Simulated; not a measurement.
# Fe3Co: relaxation and properties, part 2 of 2

The task, for Fe3Co: relax cell and atoms and compute bands, density of states and charges.

DFT r2SCAN, scalar-relativistic, plane waves, PAW.

**4. Changed: ecutwfc 44.1 Ry**

input.yaml reads:

```yaml
crystal:
  lattice:
    - [4.0218191314, 0.0, 0.0]
    - [0.0, 4.0218191314, 0.0]
    - [0.0, 0.0, 2.8356175363]
  atoms:
    - { symbol: Fe, position: [0.5, 0.5, 0.0], spin: 3.03 }
    - { symbol: Fe, position: [0.5, 0.0, 0.5], spin: 3.2 }
    - { symbol: Fe, position: [0.0, 0.5, 0.5], spin: 3.2 }
    - { symbol: Co, position: [0.0, 0.0, 0.0], spin: 2.15 }
basis:
  ecutwfc: "44.1 Ry"
kpoints:
  mp_grid: { grid: [10, 10, 14] }
hamiltonian:
  xc: r2scan
scf:
  occupations: { method: gaussian, width: 0.1 }
output:
  forces: true
  eigenvalues: true
  stress: true
magnetization:
  spin_polarized: true
```

Started as:

```bash
> dft run input.yaml --threads 1 --pin off --max-ram 2560MiB --backend cpu --events-out ev --progress --plain --runs-dir out
```

The log of the run, shortened:

```text
Warning: RAYON_NUM_THREADS=1 ignored (pool sized by the plan → 1); use --threads N
[...]
Pseudopotentials: kind: paw
Pseudopotential: Fe, paw, valence charge 16, recommended cutoff 500 eV (meta_gga), Fe.paw
Pseudopotential: Co, paw, valence charge 17, recommended cutoff 500 eV (meta_gga), Co.paw
Functional definition: r2SCAN
[...]
Crystal: 4 atoms, lattice volume = 45.866 Å³
Basis set: ecut = 600.0110667240353 eV, 1519 PW (Γ), exchange–correlation on 144×144×96 points (64 copies of the dense FFT grid, shifted against one another)
Bands: 46, of which v1, the nominal top of the filled ones, is band 33 counted from 1 (32 counted from 0)
Symmetry: 16 space group operations
Space group: P4/mmm (ITA 123), of the structure as read, at distance tolerance 3.6e-5 Å
Magnetic group: BNS 123.339 (UNI 999), of the structure as read, at distance tolerance 3.6e-5 Å
k-points: 168 of 1400
[...]
Absolute magnetization: 11.0498 μB (∫|ρ↑−ρ↓|, with the PAW one-centre terms)
Spin contamination: 0.4341 ħ² per cell (⟨S²⟩ above its minimum at these occupations)
Per-site moments (μB) at R_I (Å): [(2.6949775629722543, 1.0149460849353902), (2.875130922425897, 1.0149460849353902), (2.8751309224258956, 1.0149460849353902), (1.9222080717733094, 1.0149460849353902)]
Free energy (F): -18589.746911 eV
[...]
E sigma→0 (E₀):  -18589.743651 eV
Entropy (-TS):   -0.006520 eV (-1.630 meV/atom)
Fermi energy:    18.194084 eV
[...]
--- Forces (eV/Å), atoms counted from 1 ---
  atom   1  Fe     0.00000000     0.00000000     0.00000000
  atom   2  Fe     0.00000000    -0.00000000     0.00000000
  atom   3  Fe     0.00000000     0.00000000     0.00000000
  atom   4  Co    -0.00000000    -0.00000000     0.00000000
[...]
--- Stress (GPa, compression-positive) ---
        0.010729       0.000000       0.000000
        0.000000       0.010729       0.000000
        0.000000       0.000000       0.015005
  P = ⅓ Tr σ = 0.0122 GPa (0.122 kbar)
--- Band table (eV; the first three rows and the last of 336) ---
[...]
```

Run time: 3.2 min. Hardware: 1 thread of Intel Xeon Platinum 8259CL at 2.50GHz (Skylake/Cascade Lake), shared host; peak memory 1.2 GiB.

```
    run     ending  energy change  pressure (GPa)  gap (eV)  abs. moment (μB)  force (eV/Å)  cycles     time
 step 3  converged              0             0.0      0.00             11.05          0.00       -  7.6 min
variant  converged  -1.7 meV/atom             0.0      0.00             11.05          0.00      18  3.2 min
```

Changing the cutoff moves the energy by -1.7 meV/atom. More plane waves (600.011 against 500 eV) lower the energy, so the reference carries about that much basis error.

**5. Electronic structure at the relaxed geometry**

input.yaml reads:

```yaml
crystal:
  lattice:
    - [4.0218191314, 0.0, 0.0]
    - [0.0, 4.0218191314, 0.0]
    - [0.0, 0.0, 2.8356175363]
  atoms:
    - { symbol: Fe, position: [0.5, 0.5, 0.0], spin: 2.96 }
    - { symbol: Fe, position: [0.5, 0.0, 0.5], spin: 3.16 }
    - { symbol: Fe, position: [0.0, 0.5, 0.5], spin: 3.16 }
    - { symbol: Co, position: [0.0, 0.0, 0.0], spin: 2.11 }
basis:
  ecutwfc: 500
kpoints:
  mp_grid: { grid: [10, 10, 14] }
  band_path:
    path:
      - [[0.0, 0.0, 0.0], [0.0, 0.5, 0.0], [0.5, 0.5, 0.0], [0.0, 0.0, 0.0], [0.0, 0.0, 0.5], [0.0, 0.5, 0.5], [0.5, 0.5, 0.5], [0.0, 0.0, 0.5]]
      - [[0.0, 0.5, 0.0], [0.0, 0.5, 0.5]]
      - [[0.5, 0.5, 0.0], [0.5, 0.5, 0.5]]
    npoints: 14
hamiltonian:
  xc: r2scan
scf:
  occupations: { method: gaussian, width: 0.1 }
  n_extra_bands: 10
output:
  forces: true
  stress: true
  eigenvalues: true
  populations: true
  dos: { projected: true, de: 0.02, nscf_kmesh: { grid: [15, 15, 21] } }
  bader: true
magnetization:
  spin_polarized: true
checkpoint:
  read: start.run
  write: ck
  compress: false
  write_wavefunctions: false
  write_every: 100000
```

Started as:

```bash
> dft run input.yaml --threads 1 --pin off --max-ram 2560MiB --backend cpu --events-out ev --progress --plain --runs-dir out
```

The log of the run:

```text
Warning: the band count 43 (scf.n_extra_bands) hosts the net moment |M| = 11.3900 μB (N_el = 65) but caps the reachable moment at 2·n_bands − N_el = 21.0000 μB, below the 46 bands that the automatic rule leaves for it — a moment growing past the seed, or the majority channel's smearing tail, pins there with fewer empty majority states than that count leaves; raise or omit scf.n_extra_bands unless the cap is intended
Warning: checkpoint.read: spin seed differs: saved dc01453da365…, current 05c1ac6ce00d…; the loaded state replaces the seed-built initial guess (but the starting_ns of a DFT+U solve that opens without the state's occupation matrices), so the run may converge into the producing seed's basin, or, where the symmetry group that follows from this deck's starting moments and starting_ns does not hold the saved magnetisation, lose that magnetisation at its first build. Where atoms have moved since the state was saved, this difference can also decide whether moments are moved with them. A self-consistent run of this deck without the state starts from its starting moments and, under a DFT+U term, its starting_ns
Warning: RAYON_NUM_THREADS=1 ignored (pool sized by the plan → 1); use --threads N
scf.n_extra_bands = 10 over 33 filled bands (N_el = 65.0): the run solves 43 bands
[... 10 set-up lines as earlier in the session ...]
Crystal: 4 atoms, lattice volume = 45.866 Å³
Basis set: ecut = 500 eV, 1163 PW (Γ), exchange–correlation on 120×120×96 points (64 copies of the dense FFT grid, shifted against one another)
Bands: 43, of which v1, the nominal top of the filled ones, is band 33 counted from 1 (32 counted from 0)
[... 2 set-up lines as earlier in the session ...]
Magnetic group: BNS 123.339 (UNI 999), of the structure as read, at distance tolerance 3.6e-5 Å
k-points: 168 of 1400
[... 7 set-up lines as earlier in the session ...]
Initial density: read from a saved state, or passed on in memory by an earlier SCF of this step, an earlier step, the calling program or the single point that the run made first
Stability of the state it starts from, as read at its close in the collinear treatment: not read, because the mixer in use, unlike msr1, does not test its closes by its own steps (another_mixer); its run was given moments
Starting moments: Σ|m| = 11.39 μB on 4 of 4 sites; this step starts from the density that it was given
[... 2 set-up lines as earlier in the session ...]
iter 1 solved again at ethr=9.46e-9 eV; its pass at ethr=3.10e-3 eV (dr2=6.15e-6 eV) is discarded
SCF iter   1: F=—  HF=-18589.739994 eV  |F-HF|=—  |Δ(HF+E_count)|=         —  Δρ=3.88e-7 (↑2.92e-7 ↓3.88e-7)  dr2=6.85e-11  dr2_τ=1.60e-12  dr2_m=2.67e-11  M=9.790 μB ∫|m|=11.042 μB  β_m=1.20  ethr=9.46e-9  ⟨swp⟩=4.3  Hψ=104353  notcnv=0
eigensolver tolerance schedule: the retry pair's looser diagonalisation over-reported the residual by 89704.19 of it (diagonalisation noise at 0.38 of the residual, at the tolerance the schedule requests for it); recorded, not acted on — ethr = c·dr2/N_el stays at c = 1.0e-1
preconditioner: auto → Kerker (q_TF=auto, 2.892 Å⁻¹)  [metal: Δε(μ)=0.009 eV  Ē_g=7.617 eV  σ=0.100 eV  W_gap=0.05  n_scr=18 (ndim 8)  ℏωp=31.5 eV  f_vac=0.000  D(μ)=1.30/eV (n_scr^D=10)]
spin=Collinear: Kerker preconditioning applied to the charge; magnetization (m = ρ↑ − ρ↓) channel mixes plain (no charge-response kernel on spin).
SCF iter   2: F=-18589.739994 eV  HF=-18589.739994 eV  |F-HF|=1.16e-10  |Δ(HF+E_count)|=   4.15e-7  Δρ=6.41e-7 (↑2.56e-7 ↓6.41e-7)  dr2=1.46e-10  dr2_τ=2.86e-12  dr2_m=5.97e-11  M=9.790 μB ∫|m|=11.042 μB  ethr=1.00e-12  ⟨swp⟩=6.4  Hψ=52031  notcnv=0
SCF 1 converged in 2 iterations: F = -18589.739994 eV  dr2 = 1.46e-10
this state was not tested for a lower state beside it, because the mixer in use, unlike msr1, does not test its closes by its own steps (another_mixer; see scf.mixing.algorithm and scf.lower_state_search)
NSCF: frozen V_eff on 129 k-points
NSCF: frozen V_eff on 396 k-points
SCF converged after 2 iterations
Magnetization: 9.7904 μB (37.3952 up, 27.6048 down)
Absolute magnetization: 11.0463 μB (∫|ρ↑−ρ↓|, with the PAW one-centre terms)
Spin contamination: 0.4334 ħ² per cell (⟨S²⟩ above its minimum at these occupations)
Per-site moments (μB) at R_I (Å): [(2.6947749332327953, 1.0149460849353902), (2.8749477706511484, 1.0149460849353902), (2.8749477706511497, 1.0149460849353902), (1.9220324644117714, 1.0149460849353902)]
Free energy (F): -18589.739994 eV
Harris-Foulkes:  -18589.739994 eV  (|F-HF|=1.16e-10)
Internal energy: -18589.733472 eV  (E = F + TS)
E sigma→0 (E₀):  -18589.736733 eV
Entropy (-TS):   -0.006522 eV (-1.631 meV/atom)
Fermi energy:    18.195384 eV
--- Per-component energies (eV) ---
  E_band       = -997.910156
  E_kinetic    = 1500.078462
  E_local      = -9154.434441  (includes V_loc(G=0)·N_el)
  E_nonlocal   = 1125.303125
  E_hartree    = 3842.979546
  E_xc         = -496.671090
  E_vxc        = -733.306827  (∫ρ·V_xc dr)
  E_paw        = -5661.502373  (= ΣΔE_a)
  E_vpaw       = -1472.509651  (= ΣTr[D̂ρ^β])
  E_aug_tail   = 0.000824  (compensation charges beyond the density's cutoff)
  E_vtau       = 50.998736  (kinetic-family band-sum trace: ∫τ·v_τ [+ j·A + Jᵃ·Aᵃ] dr)
  E_ewald      = -9744.323894
  E_core_change = -1.163631  (= ΣΔE_core)
  E_smearing   = -0.006522  (= −TS)
  E_closure    = 0.000000  (closes the sum)
  Σ components = -18589.739994   (vs F -18589.739994, Δ=0.00e0)
--- Forces (eV/Å), atoms counted from 1 ---
  atom   1  Fe     0.00000000     0.00000000     0.00000000
  atom   2  Fe     0.00000000    -0.00000000     0.00000000
  atom   3  Fe    -0.00000000     0.00000000     0.00000000
  atom   4  Co     0.00000000    -0.00000000     0.00000000
  max |Σ_I F_I| component: 5.05e-29 eV/Å
--- Stress (GPa, compression-positive) ---
        0.002269       0.000000       0.000000
        0.000000       0.002269       0.000000
        0.000000       0.000000       0.008412
  P = ⅓ Tr σ = 0.0043 GPa (0.043 kbar)
--- Band table (eV; the first three rows and the last of 336) ---
  k-point 0 ↑: bands = ["-82.0566", "-74.2298", "-74.2161", "-73.7219", "-43.8569", "-43.8569", "-43.8410", "-39.0142", "-39.0142", "-38.8929", "-38.8659", "-38.8659", "-38.8650", "-38.3651", "-38.3617", "-38.3617", "9.2684", "12.4701", "12.5678", "12.6152", "12.6250", "13.9660", "13.9660", "14.9465", "14.9821", "14.9821", "15.8421", "15.8874", "16.1682", "16.2023", "16.3239", "16.4217", "17.1730", "17.1730", "17.2951", "17.6669", "17.6669", "18.4791", "18.4791", "24.8906", "25.0138", "28.0076", "28.0076"]
  k-point 1 ↑: bands = ["-82.0565", "-74.2294", "-74.2159", "-73.7219", "-43.8566", "-43.8566", "-43.8429", "-39.0139", "-39.0139", "-38.8951", "-38.8680", "-38.8631", "-38.8631", "-38.3692", "-38.3643", "-38.3643", "9.3772", "12.5305", "12.6101", "12.6694", "12.6979", "13.9578", "13.9578", "14.9742", "14.9816", "14.9816", "15.8544", "15.8599", "16.1755", "16.2040", "16.3389", "16.4077", "16.9318", "16.9318", "17.2651", "17.3203", "17.3203", "19.0845", "19.0845", "24.9119", "25.0342", "27.2915", "28.2043"]
  k-point 2 ↑: bands = ["-82.0561", "-74.2281", "-74.2152", "-73.7217", "-43.8556", "-43.8556", "-43.8481", "-39.0129", "-39.0129", "-38.9013", "-38.8764", "-38.8551", "-38.8551", "-38.3806", "-38.3720", "-38.3720", "9.6987", "12.6946", "12.7361", "12.8320", "12.9069", "13.9373", "13.9373", "14.9832", "14.9832", "15.0562", "15.7695", "15.8894", "16.1951", "16.2087", "16.3146", "16.3146", "16.3753", "16.3826", "17.0202", "17.0202", "17.1769", "20.0757", "20.0757", "24.9822", "25.1019", "25.5641", "28.7721"]
  k-point 167 ↓: bands = ["-78.8464", "-69.7833", "-69.7833", "-69.5561", "-40.7433", "-40.7034", "-40.7034", "-34.7105", "-34.6417", "-34.6417", "-34.5589", "-34.4802", "-34.4638", "-34.2174", "-34.2174", "-34.1744", "14.2011", "14.2046", "14.2046", "14.3509", "16.2149", "16.5571", "16.5571", "16.8438", "17.7776", "17.9306", "17.9306", "18.0883", "19.7560", "19.8882", "20.1404", "20.1404", "20.7429", "20.8344", "20.9802", "20.9802", "21.0994", "21.2372", "21.2372", "21.5181", "26.8228", "27.1306", "27.1306"]
--- Löwdin populations: 4 sites ---
  site symbol       q [e]    m [muB]
     0     Fe     15.7910     2.7172
     1     Fe     15.7169     2.8846
     2     Fe     15.7169     2.8846
     3     Co     16.7307     1.8737
  spilling = 0.016069 (of n_electrons = 65.000000)
--- Bader charges: 4 sites ---
  site symbol  charge [e]  shift [e]    m [muB]
     0     Fe     -0.0089     0.0000     2.5622
     1     Fe      0.1338     0.0006     2.7599
     2     Fe      0.1338     0.0006     2.7599
     3     Co     -0.2587     0.0012     1.7084
  estimated error of the sums over rays = 7.1e-4 e
```


start.run is the saved state of the run that this one goes on from.

Per atom:

```
atom  moment in the atom's sphere (μB)  Löwdin electrons  Bader charge (e)  Bader volume (Å³)
 Fe1                              2.69             15.79             -0.01               11.5
 Fe2                              2.87             15.72             +0.13               11.2
 Fe3                              2.87             15.72             +0.13               11.2
 Co4                              1.92             16.73             -0.26               12.0
```

The Löwdin counts miss 1.04 of the 65 electrons, which the atomic orbitals do not span, so they are no charges.

From bands.tsv, the levels nearest the Fermi level at the path's corners, in eV from the Fermi level:

```tsv
point	band 26 dn	band 27 dn	band 38 up	band 28 dn	band 29 dn	band 30 dn	band 31 dn	band 39 up
Γ	-0.29	-0.21	0.28	-0.21	1.73	1.87	1.99	0.28
X	-0.62	-0.38	-0.57	0.45	0.79	1.05	1.27	4.74
M	-0.32	-0.32	-0.64	0.37	0.40	0.40	0.47	-0.64
Γ	-0.29	-0.21	0.28	-0.21	1.73	1.87	1.99	0.28
Z	-0.31	-0.08	-0.57	-0.08	0.40	0.40	0.85	8.32
R	-1.38	-1.15	1.61	-1.07	1.40	1.64	1.79	1.71
A	-0.27	-0.27	0.31	-0.11	1.56	1.69	1.95	0.31
Z	-0.31	-0.08	-0.57	-0.08	0.40	0.40	0.85	8.32
X	-0.62	-0.38	-0.57	0.45	0.79	1.05	1.27	4.74
R	-1.38	-1.15	1.61	-1.07	1.40	1.64	1.79	1.71
M	-0.32	-0.32	-0.64	0.37	0.40	0.40	0.47	-0.64
A	-0.27	-0.27	0.31	-0.11	1.56	1.69	1.95	0.31
```

States per cell in windows of 1 eV, from dos.tsv and pdos.tsv (zero at the Fermi level):

```
from  to  total  Fe 4s  Fe 3d  Co 3d
  -8  -7   0.40   0.27   0.01   0.00
  -7  -6   0.61   0.37   0.06   0.02
  -6  -5   2.43   0.58   1.20   0.41
  -5  -4   4.52   0.42   2.90   1.00
  -4  -3   5.69   0.42   3.66   1.33
  -3  -2   6.60   0.16   3.96   2.25
  -2  -1   8.90   0.18   5.99   2.25
  -1   0   3.60   0.19   2.58   0.51
   0   1   1.49   0.17   0.91   0.22
   1   2   4.28   0.19   2.58   1.25
   2   3   5.14   0.19   4.18   0.48
   3   4   1.59   0.23   0.90   0.08
   4   5   0.99   0.19   0.33   0.04
   5   6   0.72   0.13   0.16   0.03
```

A further 32 or so states lie below the table's range.

**6. What came out**

What follows sums up all 2 parts.

| quantity | value |
| --- | --- |
| relaxed cell | a = 4.022 Å, b = 4.022 Å, c = 2.836 Å, α = 90.00°, β = 90.00°, γ = 90.00° |
| space group (0.01 Å) | P4/mmm (No. 123) |
| volume | 11.47 Å³/atom |
| formation energy (elements from runs with the same settings, not shown) | -0.13 eV/atom |
| total moment | 9.79 μB/cell |
| gap | none (metal) |
| states at the Fermi level | 1.25 per eV per cell |
| Bader charges | Fe -0.01 to +0.13, Co -0.26 e |
| step 4, run with ecutwfc 44.1 Ry (against step 3) | -1.7 meV/atom |

**Reading.** Relaxation left the volume within 0.5 % of the start. It comes out metallic. Of the projected weight within 0.25 eV of the Fermi level, the largest part is Fe 3d (68 %) and Co 3d (16 %). Bader charges reach 0.3 e, so charge transfer in this metal is small. The magnetic state reached may not be the lowest one.
